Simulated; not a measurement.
# Ti4O5: In on a Ti site

What does In on a Ti site do to the electrons of Ti4O5? The defect is relaxed in a supercell and its densities are compared with the perfect crystal's.

Computed with an electronic-structure code (DFT PBE, scalar-relativistic, plane waves, PAW, unless a step's input says otherwise).

**1. The system as given**

The structure is tetragonal, space group I4/m (No. 87). Conventional cell: a = 6.612 Å, b = 6.612 Å, c = 4.151 Å, α = 90.00°, β = 90.00°, γ = 90.00°. Around Ti (site symmetry m) lie 6 O at 2.01 to 2.14 Å. O (site symmetry m) has 5 Ti at 2.08 to 2.14 Å as nearest neighbours. O (site symmetry 4/m) has 4 Ti at 2.01 Å as nearest neighbours.

Structure file:

```xyz
54
Lattice="3.3062 -3.3062 -6.2259 -3.3062 3.3062 -6.2259 6.6123 6.6123 -4.1506" Properties=species:S:1:pos:R:3 pbc="T T T"
Ti    4.7381    0.7187   -6.2259
Ti    8.0442    4.0249   -8.3011
Ti    4.7381    0.7187  -10.3764
Ti    8.0442    4.0249  -12.4517
Ti    1.4319    4.0249   -8.3011
Ti    4.7381    7.3311  -10.3764
Ti    2.5874    1.4319  -12.4517
Ti    5.8936    4.7381  -14.5270
Ti    2.5874    1.4319   -4.1506
Ti    5.8936    4.7381   -6.2259
Ti    2.5874    1.4319   -8.3011
Ti    5.8936    4.7381  -10.3764
Ti    0.7187    1.8743   -6.2259
Ti    4.0249    5.1805   -8.3011
Ti    0.7187    1.8743  -10.3764
Ti    4.0249    5.1804  -12.4517
Ti    0.7187    1.8743   -2.0753
Ti    4.0249    5.1805   -4.1506
Ti    1.8743   -0.7187   -6.2259
Ti    5.1804    2.5874   -8.3011
Ti   -1.4319    2.5874   -4.1506
Ti    1.8743    5.8936   -6.2259
Ti   -1.4319    2.5874   -8.3011
Ti    1.8743    5.8936  -10.3764
O    -1.2514    2.7036   -6.2259
O     2.0548    6.0098   -8.3011
O     2.0548   -0.6026   -4.1506
O     5.3610    2.7036   -6.2259
O     2.0548   -0.6026   -8.3011
O     5.3609    2.7036  -10.3764
O     3.9088   -1.2514   -6.2259
O     7.2149    2.0548   -8.3011
O     0.6026    2.0548   -4.1506
O     3.9088    5.3609   -6.2259
O     0.6026    2.0548   -8.3011
O     3.9088    5.3610  -10.3764
O     2.7036    1.2514   -6.2259
O     6.0098    4.5575   -8.3011
O     2.7036    1.2514  -10.3764
O     6.0098    4.5576  -12.4517
O    -0.6026    4.5576   -8.3011
O     2.7036    7.8637  -10.3764
O     1.2514    3.9087   -6.2259
O     4.5576    7.2149   -8.3011
O     1.2514    3.9088  -10.3764
O     4.5576    7.2149  -12.4517
O     4.5576    0.6026   -8.3011
O     7.8637    3.9087  -10.3764
O     0.0000    0.0000   -6.2259
O     3.3062    3.3062   -8.3011
O     0.0000    0.0000  -10.3764
O     3.3062    3.3062  -12.4517
O     0.0000    0.0000   -2.0753
O     3.3062    3.3062   -4.1506
```

The runs take a perfect supercell of 54 atoms; the defect goes to fractional position (0.666, 0.059, 0.413).

**2. The perfect supercell**

input.yaml reads:

```yaml
crystal:
  lattice:
    - [3.306168, -3.306168, -6.225856]
    - [-3.306168, 3.306168, -6.225856]
    - [6.612336, 6.612336, -4.150571]
  atoms:
    - { symbol: Ti, position: [0.666384, 0.058534, 0.412623] }
    - { symbol: Ti, position: [0.666384, 0.058534, 0.912623] }
    - { symbol: Ti, position: [0.999718, 0.391867, 0.412623] }
    - { symbol: Ti, position: [0.999718, 0.391867, 0.912623] }
    - { symbol: Ti, position: [0.333051, 0.725201, 0.412623] }
    - { symbol: Ti, position: [0.333051, 0.725201, 0.912623] }
    - { symbol: Ti, position: [0.986069, 0.811314, 0.303925] }
    - { symbol: Ti, position: [0.986069, 0.811314, 0.803925] }
    - { symbol: Ti, position: [0.319402, 0.144648, 0.303925] }
    - { symbol: Ti, position: [0.319402, 0.144648, 0.803925] }
    - { symbol: Ti, position: [0.652736, 0.477981, 0.303925] }
    - { symbol: Ti, position: [0.652736, 0.477981, 0.803925] }
    - { symbol: Ti, position: [0.347264, 0.522019, 0.196075] }
    - { symbol: Ti, position: [0.347264, 0.522019, 0.696075] }
    - { symbol: Ti, position: [0.680598, 0.855352, 0.196075] }
    - { symbol: Ti, position: [0.680598, 0.855352, 0.696075] }
    - { symbol: Ti, position: [0.013931, 0.188686, 0.196075] }
    - { symbol: Ti, position: [0.013931, 0.188686, 0.696075] }
    - { symbol: Ti, position: [0.666949, 0.274799, 0.087377] }
    - { symbol: Ti, position: [0.666949, 0.274799, 0.587377] }
    - { symbol: Ti, position: [0.000282, 0.608133, 0.087377] }
    - { symbol: Ti, position: [0.000282, 0.608133, 0.587377] }
    - { symbol: Ti, position: [0.333616, 0.941466, 0.087377] }
    - { symbol: Ti, position: [0.333616, 0.941466, 0.587377] }
    - { symbol: O, position: [0.164336, 0.762457, 0.10981] }
    - { symbol: O, position: [0.164336, 0.762457, 0.60981] }
    - { symbol: O, position: [0.49767, 0.09579, 0.10981] }
    - { symbol: O, position: [0.49767, 0.09579, 0.60981] }
    - { symbol: O, position: [0.831003, 0.429124, 0.10981] }
    - { symbol: O, position: [0.831003, 0.429124, 0.60981] }
    - { symbol: O, position: [0.82321, 0.04283, 0.20094] }
    - { symbol: O, position: [0.82321, 0.04283, 0.70094] }
    - { symbol: O, position: [0.156544, 0.376163, 0.20094] }
    - { symbol: O, position: [0.156544, 0.376163, 0.70094] }
    - { symbol: O, position: [0.489877, 0.709497, 0.20094] }
    - { symbol: O, position: [0.489877, 0.709497, 0.70094] }
    - { symbol: O, position: [0.510124, 0.290503, 0.29906] }
    - { symbol: O, position: [0.510124, 0.290503, 0.79906] }
    - { symbol: O, position: [0.843456, 0.623837, 0.29906] }
    - { symbol: O, position: [0.843456, 0.623837, 0.79906] }
    - { symbol: O, position: [0.17679, 0.95717, 0.29906] }
    - { symbol: O, position: [0.17679, 0.95717, 0.79906] }
    - { symbol: O, position: [0.168997, 0.570876, 0.39019] }
    - { symbol: O, position: [0.168997, 0.570876, 0.89019] }
    - { symbol: O, position: [0.50233, 0.90421, 0.39019] }
    - { symbol: O, position: [0.50233, 0.90421, 0.89019] }
    - { symbol: O, position: [0.835664, 0.237543, 0.39019] }
    - { symbol: O, position: [0.835664, 0.237543, 0.89019] }
    - { symbol: O, position: [0.5, 0.5, 0.0] }
    - { symbol: O, position: [0.5, 0.5, 0.5] }
    - { symbol: O, position: [0.833334, 0.833333, 0.0] }
    - { symbol: O, position: [0.833334, 0.833333, 0.5] }
    - { symbol: O, position: [0.166666, 0.166667, 0.0] }
    - { symbol: O, position: [0.166666, 0.166667, 0.5] }
basis:
  ecutwfc: 420
  fft_grid_basis: typed
kpoints:
  mp_grid: { grid: [2, 2, 1] }
hamiltonian:
  xc: pbe
  pseudopotentials: { kind: paw }
scf:
  occupations: { method: gaussian, width: 0.05 }
output:
  forces: true
  stress: false
  eigenvalues: true
  bader: false
  write_density: true
  volumetric_format: npy
```

The run is started by

```bash
dft run input.yaml --threads 8 --pin off --max-ram 16384MiB --backend cpu --events-out ev --progress --plain --runs-dir out
```

Output, cut to the lines that bear on the results:

```text
Warning: the atoms were moved onto the symmetric positions of the space group found under crystal.symmetry.tolerance 1.0e-5 (fractional; no operation is sought that the atoms, as they stand in a round, miss by more than twice it, and no atom is moved by as much as it), and the run uses [...]
Warning: RAYON_NUM_THREADS=8 ignored (pool sized by the plan → 8); use --threads N
[...]
Pseudopotentials: kind: paw
Pseudopotential: Ti, paw, valence charge 12, recommended cutoff 420 eV (normal), Ti.paw
Pseudopotential: O, paw, valence charge 6, recommended cutoff 420 eV (normal), O.paw
Functional definition: PBE
[...]
Crystal: 54 atoms, lattice volume = 544.426 Å³
Basis set: ecut = 420 eV, 10611 PW (Γ), exchange–correlation on 108×108×144 points (8 copies of the dense FFT grid, shifted against one another)
[...]
SCF iter   1: F=—  HF=-77086.604229 eV  |F-HF|=—  |Δ(HF+E_count)|=         —  Δρ=6.81e-3  dr2=1.07e-1  ethr=1.77e-3  ⟨swp⟩=4.2  Hψ=4332  notcnv=0
[...]
SCF iter   7: F=-77086.603391 eV  HF=-77086.603391 eV  |F-HF|=2.60e-8  |Δ(HF+E_count)|=   6.02e-9  Δρ=3.15e-6  dr2=4.91e-8  ethr=2.14e-11  ⟨swp⟩=12.8  Hψ=4803  notcnv=0
[...]
SCF converged after 7 iterations
Free energy (F): -77086.603391 eV
[...]
E sigma→0 (E₀):  -77086.590516 eV
Entropy (-TS):   -0.025750 eV (-0.477 meV/atom)
Fermi energy:    15.320247 eV
[...]
--- Forces (eV/Å), atoms counted from 1 ---
  atom   1  Ti     0.04711027     0.00898388    -0.06095451
  atom   2  Ti     0.04711027     0.00898388    -0.06095451
  atom   3  Ti     0.04711027     0.00898388    -0.06095451
  atom   4  Ti     0.04711027     0.00898388    -0.06095451
  atom   5  Ti     0.04711027     0.00898388    -0.06095451
  atom   6  Ti     0.04711027     0.00898388    -0.06095451
  atom   7  Ti     0.01967687     0.10622941    -0.05230124
  atom   8  Ti     0.01967687     0.10622941    -0.05230124
[...]
--- Band table (eV) ---
[...]
```

It took 6.1 s on 8 threads of Arm Neoverse V2, shared host; peak memory 3.1 GiB.

**3. Relaxing the defect cell**


input.yaml reads:

```yaml
crystal:
  lattice:
    - [3.306168, -3.306168, -6.225856]
    - [-3.306168, 3.306168, -6.225856]
    - [6.612336, 6.612336, -4.150571]
  atoms:
    - { symbol: In, position: [0.6651734155, 0.0616225093, 0.4123391548], spin: 0.5 }
    - { symbol: Ti, position: [0.666384, 0.058534, 0.912623] }
    - { symbol: Ti, position: [0.999718, 0.391867, 0.412623] }
    - { symbol: Ti, position: [0.999718, 0.391867, 0.912623] }
    - { symbol: Ti, position: [0.333051, 0.725201, 0.412623] }
    - { symbol: Ti, position: [0.333051, 0.725201, 0.912623] }
    - { symbol: Ti, position: [0.9882037746, 0.8060707774, 0.302761188] }
    - { symbol: Ti, position: [0.986069, 0.811314, 0.803925] }
    - { symbol: Ti, position: [0.3105873233, 0.1528083445, 0.3074579623] }
    - { symbol: Ti, position: [0.319402, 0.144648, 0.803925] }
    - { symbol: Ti, position: [0.6543696927, 0.4723339978, 0.306709539] }
    - { symbol: Ti, position: [0.652736, 0.477981, 0.803925] }
    - { symbol: Ti, position: [0.347264, 0.522019, 0.196075] }
    - { symbol: Ti, position: [0.347264, 0.522019, 0.696075] }
    - { symbol: Ti, position: [0.6781805097, 0.8541415626, 0.1948275447] }
    - { symbol: Ti, position: [0.6825455999, 0.8504614931, 0.694165985] }
    - { symbol: Ti, position: [0.0116051714, 0.1841970813, 0.197945615] }
    - { symbol: Ti, position: [0.013931, 0.188686, 0.696075] }
    - { symbol: Ti, position: [0.666949, 0.274799, 0.087377] }
    - { symbol: Ti, position: [0.6652193072, 0.2720667566, 0.5857313801] }
    - { symbol: Ti, position: [0.000282, 0.608133, 0.087377] }
    - { symbol: Ti, position: [0.000282, 0.608133, 0.587377] }
    - { symbol: Ti, position: [0.333616, 0.941466, 0.087377] }
    - { symbol: Ti, position: [0.3350527427, 0.9426241968, 0.5856737775] }
    - { symbol: O, position: [0.164336, 0.762457, 0.10981] }
    - { symbol: O, position: [0.164336, 0.762457, 0.60981] }
    - { symbol: O, position: [0.49767, 0.09579, 0.10981] }
    - { symbol: O, position: [0.4964265867, 0.0912692094, 0.6072668396], spin: 0.5 }
    - { symbol: O, position: [0.831003, 0.429124, 0.10981] }
    - { symbol: O, position: [0.831003, 0.429124, 0.60981] }
    - { symbol: O, position: [0.8221090053, 0.043479468, 0.2018625477], spin: 0.5 }
    - { symbol: O, position: [0.82321, 0.04283, 0.70094] }
    - { symbol: O, position: [0.156544, 0.376163, 0.20094] }
    - { symbol: O, position: [0.156544, 0.376163, 0.70094] }
    - { symbol: O, position: [0.489877, 0.709497, 0.20094] }
    - { symbol: O, position: [0.489877, 0.709497, 0.70094] }
    - { symbol: O, position: [0.501993456, 0.2948748035, 0.2954497617], spin: 0.5 }
    - { symbol: O, position: [0.510124, 0.290503, 0.79906] }
    - { symbol: O, position: [0.843456, 0.623837, 0.29906] }
    - { symbol: O, position: [0.843456, 0.623837, 0.79906] }
    - { symbol: O, position: [0.17679, 0.95717, 0.29906] }
    - { symbol: O, position: [0.17679, 0.95717, 0.79906] }
    - { symbol: O, position: [0.168997, 0.570876, 0.39019] }
    - { symbol: O, position: [0.168997, 0.570876, 0.89019] }
    - { symbol: O, position: [0.5083792437, 0.897363323, 0.3922558666], spin: 0.5 }
    - { symbol: O, position: [0.50233, 0.90421, 0.89019] }
    - { symbol: O, position: [0.8285577676, 0.2383580174, 0.3881921887], spin: 0.5 }
    - { symbol: O, position: [0.835664, 0.237543, 0.89019] }
    - { symbol: O, position: [0.5, 0.5, 0.0] }
    - { symbol: O, position: [0.5, 0.5, 0.5] }
    - { symbol: O, position: [0.833334, 0.833333, 0.0] }
    - { symbol: O, position: [0.8274163547, 0.8351604739, 0.4975803015], spin: 0.5 }
    - { symbol: O, position: [0.166666, 0.166667, 0.0] }
    - { symbol: O, position: [0.166666, 0.166667, 0.5] }
magnetization:
  spin_polarized: true
basis:
  ecutwfc: 420
  fft_grid_basis: typed
kpoints:
  mp_grid: { grid: [2, 2, 1] }
hamiltonian:
  xc: pbe
  pseudopotentials: { kind: paw }
scf:
  occupations: { method: gaussian, width: 0.05 }
output:
  forces: true
  stress: false
  eigenvalues: false
  bader: false
  write_density: false
  volumetric_format: npy
  populations: true
relax:
  adjacent_minimum: "off"
  max_steps: 30
  f_tol: 0.05
```

The run is started by

```bash
dft run input.yaml --threads 8 --pin off --max-ram 16384MiB --backend cpu --events-out ev --progress --plain --runs-dir out
```

Output:

```text
settings of this run that can trade accuracy for cost: output.eigenvalues: false. Do not mix this run's numbers with those of runs without the same settings; the input reference describes each key
Warning: RAYON_NUM_THREADS=8 ignored (pool sized by the plan → 8); use --threads N
Engine: dft, aarch64-unknown-linux-gnu
Pseudopotentials: kind: paw
Pseudopotential: In, paw, valence charge 13, recommended cutoff 420 eV (normal), In.paw
Pseudopotential: Ti, paw, valence charge 12, recommended cutoff 420 eV (normal), Ti.paw
Pseudopotential: O, paw, valence charge 6, recommended cutoff 420 eV (normal), O.paw
Functional definition: PBE
  parameter kappa = 0.804
  parameter beta = 0.06672455060314922
  exchange = pbe_x(kappa = kappa, mu = beta*pi^2/3)
  correlation = pbe_c(beta = beta)
Crystal: 54 atoms, lattice volume = 544.426 Å³
Basis set: ecut = 420 eV, 10611 PW (Γ), exchange–correlation on 108×108×144 points (8 copies of the dense FFT grid, shifted against one another)
Bands: 291, of which v1, the nominal top of the filled ones, is band 235 counted from 1 (234 counted from 0)
Symmetry: 1 space group operations
Space group: P1 (ITA 1), of the structure as read, at distance tolerance 8.2e-5 Å
Magnetic group: BNS 1.1 (UNI 1), of the structure as read, at distance tolerance 8.2e-5 Å
k-points: 4
Non-local potential: In, projectors of the file, l = 0: 2, l = 1: 2, l = 2: 2, l = 3: 2
Non-local potential: Ti, projectors of the file, l = 0: 3, l = 1: 2, l = 2: 3, l = 3: 1
Non-local potential: O, projectors of the file, l = 0: 2, l = 1: 2, l = 2: 1
PAW form: soft (Blöchl's): semilocal exchange-correlation on the pseudo side does not see the compensation charge
PAW one-centre angular grid: In, 590 points (default); XC on 64 Gauss nodes
PAW one-centre angular grid: Ti, 590 points (default); XC on 64 Gauss nodes
PAW one-centre angular grid: O, 110 points (default); XC on 64 Gauss nodes
Initial density: superposition of atomic densities (chi_scale 0.1, normalization cell, long waves kept (reshape's long-wave potential 0.03 eV rms))
Starting moments: Σ|m| = 3.5 μB on 7 of 54 sites
Initial wavefunctions: pseudopotential atomic-orbital guess
Functional: x = pbe(κ = 0.804, μ = 0.2195149727645171), c = pbe(β = 0.06672455060314922)
SCF iter   1: F=—  HF=-80179.571854 eV  |F-HF|=—  |Δ(HF+E_count)|=         —  Δρ=5.27e-2 (↑5.27e-2 ↓4.49e-2)  dr2=6.12e1  dr2_m=7.46e-1  M=0.352 μB ∫|m|=1.004 μB  β_m=0.30  ethr=3.10e-3  ⟨swp⟩=5.0  Hψ=8763  notcnv=0
Mixer restart at iter 1: flushing history
preconditioner: auto → Kerker (q_TF=auto, 2.661 Å⁻¹)  [metal: Δε(μ)=0.023 eV  Ē_g=9.348 eV  σ=0.050 eV  W_gap=0.26  n_scr=180 (ndim 8)  ℏωp=26.9 eV  f_vac=0.000  D(μ)=27.54/eV (n_scr^D=254)]
spin=Collinear: Kerker preconditioning applied to the charge; magnetization (m = ρ↑ − ρ↓) channel mixes plain (no charge-response kernel on spin).
SCF iter   2: F=—  HF=-80170.603522 eV  |F-HF|=—  |Δ(HF+E_count)|=    8.97e0  Δρ=2.65e-2 (↑2.65e-2 ↓2.33e-2)  dr2=1.77e1  dr2_m=4.89e-1  M=0.292 μB ∫|m|=0.716 μB  β_m=0.40  ethr=3.10e-3  ⟨swp⟩=2.9  Hψ=3701  notcnv=0  defer=342
SCF iter   3: F=—  HF=-80174.527057 eV  |F-HF|=—  |Δ(HF+E_count)|=    3.92e0  Δρ=1.68e-2 (↑1.46e-2 ↓1.68e-2)  dr2=9.17e0  dr2_m=1.69e-1  M=0.151 μB ∫|m|=0.443 μB  β_m=0.51  ethr=3.10e-3  ⟨swp⟩=2.4  Hψ=2894  notcnv=0  defer=346
SCF iter   4: F=—  HF=-80178.074646 eV  |F-HF|=—  |Δ(HF+E_count)|=    3.55e0  Δρ=1.35e-2 (↑1.28e-2 ↓1.35e-2)  dr2=6.70e0  dr2_m=3.77e-2  M=0.104 μB ∫|m|=0.277 μB  β_m=0.50  ethr=1.96e-3  ⟨swp⟩=2.0  Hψ=3294  notcnv=0  defer=346
SCF iter   5: F=—  HF=-80178.001086 eV  |F-HF|=—  |Δ(HF+E_count)|=   7.36e-2  Δρ=6.68e-3 (↑6.68e-3 ↓6.55e-3)  dr2=1.89e0  dr2_m=8.71e-4  M=0.076 μB ∫|m|=0.146 μB  β_m=0.49  ethr=1.43e-3  ⟨swp⟩=2.4  Hψ=3282  notcnv=0  defer=339
SCF iter   6: F=—  HF=-80177.812025 eV  |F-HF|=—  |Δ(HF+E_count)|=   1.89e-1  Δρ=4.16e-3 (↑4.11e-3 ↓4.16e-3)  dr2=6.17e-1  dr2_m=1.55e-3  M=0.073 μB ∫|m|=0.128 μB  β_m=0.57  ethr=4.03e-4  ⟨swp⟩=2.9  Hψ=2741  notcnv=0  defer=338
[... 149 lines left out ...]
    - { symbol: O, position: [0.49959326471364796, 0.09252710089688801, 0.10821847264201624] }
    - { symbol: O, position: [0.4967103966841582, 0.08581430632179388, 0.6155249357860213] }
    - { symbol: O, position: [0.8275071555620427, 0.42546711573470375, 0.1071567470049101] }
    - { symbol: O, position: [0.8429434935220309, 0.42436069102683405, 0.6017230297769384] }
    - { symbol: O, position: [0.8305141394443853, 0.03597370313193099, 0.201318110244538] }
    - { symbol: O, position: [0.8189344296270192, 0.04203256650618725, 0.6962077640097106] }
    - { symbol: O, position: [0.16975110608046376, 0.37633917804609585, 0.18050644415904696] }
    - { symbol: O, position: [0.16095578113696313, 0.36785658109499436, 0.7013021897232433] }
    - { symbol: O, position: [0.4841277921543141, 0.7089925722789848, 0.1988658800962395] }
    - { symbol: O, position: [0.4888437274219335, 0.7091901257579106, 0.6982024252971062] }
    - { symbol: O, position: [0.5065454130569607, 0.3024834830877068, 0.28778432073259286] }
    - { symbol: O, position: [0.4925438584652416, 0.29238513024515284, 0.8189075627240813] }
    - { symbol: O, position: [0.837310489335348, 0.6324291920470824, 0.30797531637224135] }
    - { symbol: O, position: [0.8446833872572831, 0.6185015517014307, 0.8022097859908796] }
    - { symbol: O, position: [0.17077640836224173, 0.9606693848143417, 0.29951168824276636] }
    - { symbol: O, position: [0.1762558920792472, 0.9580291707995388, 0.8068381682643393] }
    - { symbol: O, position: [0.1840939338113221, 0.5548300867805813, 0.40201907226653655] }
    - { symbol: O, position: [0.163403413045063, 0.5773803431883934, 0.893148162941999] }
    - { symbol: O, position: [0.48821242241152907, 0.9134277331224968, 0.39031964981585726] }
    - { symbol: O, position: [0.5059004965097844, 0.9034303967313057, 0.8922391315305691] }
    - { symbol: O, position: [0.8275011954920626, 0.2549914262546564, 0.392052742229952] }
    - { symbol: O, position: [0.8396892884715795, 0.23593885379581436, 0.8876944672953153] }
    - { symbol: O, position: [0.5033369728909404, 0.5015660608985409, 0.0007316687393766559] }
    - { symbol: O, position: [0.5024163938922241, 0.5010835037901867, 0.4971339399641403] }
    - { symbol: O, position: [0.834872176622868, 0.8331247393571427, -0.003848337165210427] }
    - { symbol: O, position: [0.8355691620959415, 0.8280886830184706, 0.5024051278204827] }
    - { symbol: O, position: [0.1624753295904576, 0.16502058837685604, 0.00046982433435415524] }
    - { symbol: O, position: [0.16484179085639591, 0.16663932153895464, 0.498010970792328] }
--- Löwdin populations: 54 sites ---
  site symbol       q [e]    m [muB]
     0     In     12.0401    -0.0000
     1     Ti     11.0971     0.0000
     2     Ti     11.1543    -0.0000
     3     Ti     11.0567     0.0000
     4     Ti     11.0867    -0.0000
     5     Ti     11.0617    -0.0000
     6     Ti     11.0858     0.0000
     7     Ti     11.1157     0.0000
     8     Ti     11.0707     0.0000
     9     Ti     11.0819    -0.0000
    10     Ti     11.0512    -0.0000
    11     Ti     11.1563    -0.0000
    12     Ti     11.1071    -0.0000
    13     Ti     11.1271     0.0000
    14     Ti     11.0770     0.0000
    15     Ti     11.0328    -0.0001
    16     Ti     11.0625     0.0000
    17     Ti     11.0898    -0.0000
    18     Ti     11.0130     0.0000
    19     Ti     11.0833     0.0000
    20     Ti     11.1293    -0.0000
    21     Ti     11.0755     0.0000
    22     Ti     11.0745    -0.0000
    23     Ti     11.0682    -0.0000
    24      O      6.6731     0.0000
    25      O      6.6534    -0.0000
    26      O      6.7000    -0.0000
    27      O      6.7584    -0.0000
    28      O      6.6791     0.0000
    29      O      6.6918    -0.0000
    30      O      6.7733     0.0000
    31      O      6.6799    -0.0000
    32      O      6.6047     0.0000
    33      O      6.6907    -0.0000
    34      O      6.6826    -0.0000
    35      O      6.6804    -0.0000
    36      O      6.7291    -0.0000
    37      O      6.6284    -0.0000
    38      O      6.6292    -0.0000
    39      O      6.6755    -0.0000
    40      O      6.6808    -0.0000
    41      O      6.6633    -0.0000
    42      O      6.6306     0.0000
    43      O      6.7236    -0.0000
    44      O      6.7315    -0.0000
    45      O      6.6804     0.0000
    46      O      6.7425     0.0000
    47      O      6.6731    -0.0000
    48      O      6.6385    -0.0000
    49      O      6.6341    -0.0000
    50      O      6.6275    -0.0000
    51      O      6.6830     0.0000
    52      O      6.6256     0.0000
    53      O      6.6286     0.0000
  spilling = 0.003645 (of n_electrons = 469.000000)
settings of this run that can trade accuracy for cost: output.eigenvalues: false. Do not mix this run's numbers with those of runs without the same settings; the input reference describes each key
```

It took 5 min on 8 threads of Arm Neoverse V2, shared host; peak memory 5 GiB.

```csv
step,energy from step 1 (eV),largest force component (eV/Å)
1,0.000,1.908
2,-0.874,1.018
3,-1.190,0.757
4,-1.499,0.310
5,-1.086,1.126
6,-1.596,0.177
7,-1.594,0.242
8,-1.632,0.086
9,-1.629,0.165
10,-1.641,0.044
```

[end of part 1 of 3]
